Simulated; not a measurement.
Program: an electronic-structure code.

input.yaml

```yaml
accuracy: low
crystal:
  lattice:
    - [5.7948, 0.0, 0.0]
    - [-2.8974, 5.018444, 0.0]
    - [0.0, 0.0, 18.24425]
  atoms:
    - { symbol: W, position: [0.0, 0.0, 0.0548118] }
    - { symbol: C, position: [0.3333333, 0.1666667, 0.1323568] }
    - { symbol: W, position: [0.0, 0.0, 0.2099017] }
    - { symbol: C, position: [0.3333333, 0.1666667, 0.2874467] }
    - { symbol: W, position: [0.0, 0.5, 0.0548118] }
    - { symbol: C, position: [0.3333333, 0.6666667, 0.1323568] }
    - { symbol: W, position: [0.0, 0.5, 0.2099017] }
    - { symbol: C, position: [0.3333333, 0.6666667, 0.2874467] }
    - { symbol: W, position: [0.5, 0.0, 0.0548118] }
    - { symbol: C, position: [0.8333333, 0.1666667, 0.1323568] }
    - { symbol: W, position: [0.5, 0.0, 0.2099017] }
    - { symbol: C, position: [0.8333333, 0.1666667, 0.2874467] }
    - { symbol: W, position: [0.5, 0.5, 0.0548118] }
    - { symbol: C, position: [0.8333333, 0.6666667, 0.1323568] }
    - { symbol: W, position: [0.5, 0.5, 0.2099017] }
    - { symbol: C, position: [0.8333333, 0.6666667, 0.2874467] }
    - { symbol: B, position: [-0.0239218, -0.0181454, 0.5382772] }
    - { symbol: F, position: [0.1907284, 0.2178236, 0.5490478] }
    - { symbol: F, position: [-0.259887, -0.039467, 0.5490478] }
    - { symbol: F, position: [-0.0026067, -0.2327927, 0.5490478] }
basis:
  ecutwfc: 420.0
kpoints:
  mp_grid: { grid: [3, 3, 1] }
hamiltonian:
  xc: pbesol
  pseudopotentials: { kind: paw, paw: { folder: soft_1 } }
scf:
  occupations: { method: fermi_dirac, width: 0.05 }
  lower_state_search: "off"
  max_iter: 81
md:
  timestep: -0.5
  n_steps: 25
  ensemble: nve
  initial_velocities: zero
  seed: 375045
  initial_site_velocities:
    - { site: 16, velocity: [0.025804, 0.0, -0.070895] }
    - { site: 17, velocity: [0.025804, 0.0, -0.070895] }
    - { site: 18, velocity: [0.025804, 0.0, -0.070895] }
    - { site: 19, velocity: [0.025804, 0.0, -0.070895] }
  constraints: [{ sites: [0, 4, 8, 12] }]
```

Run as:

```bash
$ dft run input.yaml --threads 4 --pin off --max-ram 10240MiB --backend cpu --events-out ev --progress --plain --runs-dir out
```

Q: Does this input run?

A: The program refused the input.

```
Error: invalid value for `md.timestep`: must be finite and > 0; got -0.5 fs
```

The PBEsol dynamics run behind this (20 atoms in its input) lasted 0.5 s of wall time on 4 threads of Arm Neoverse V2. The host was shared, so the time is rough. The program was a development build.
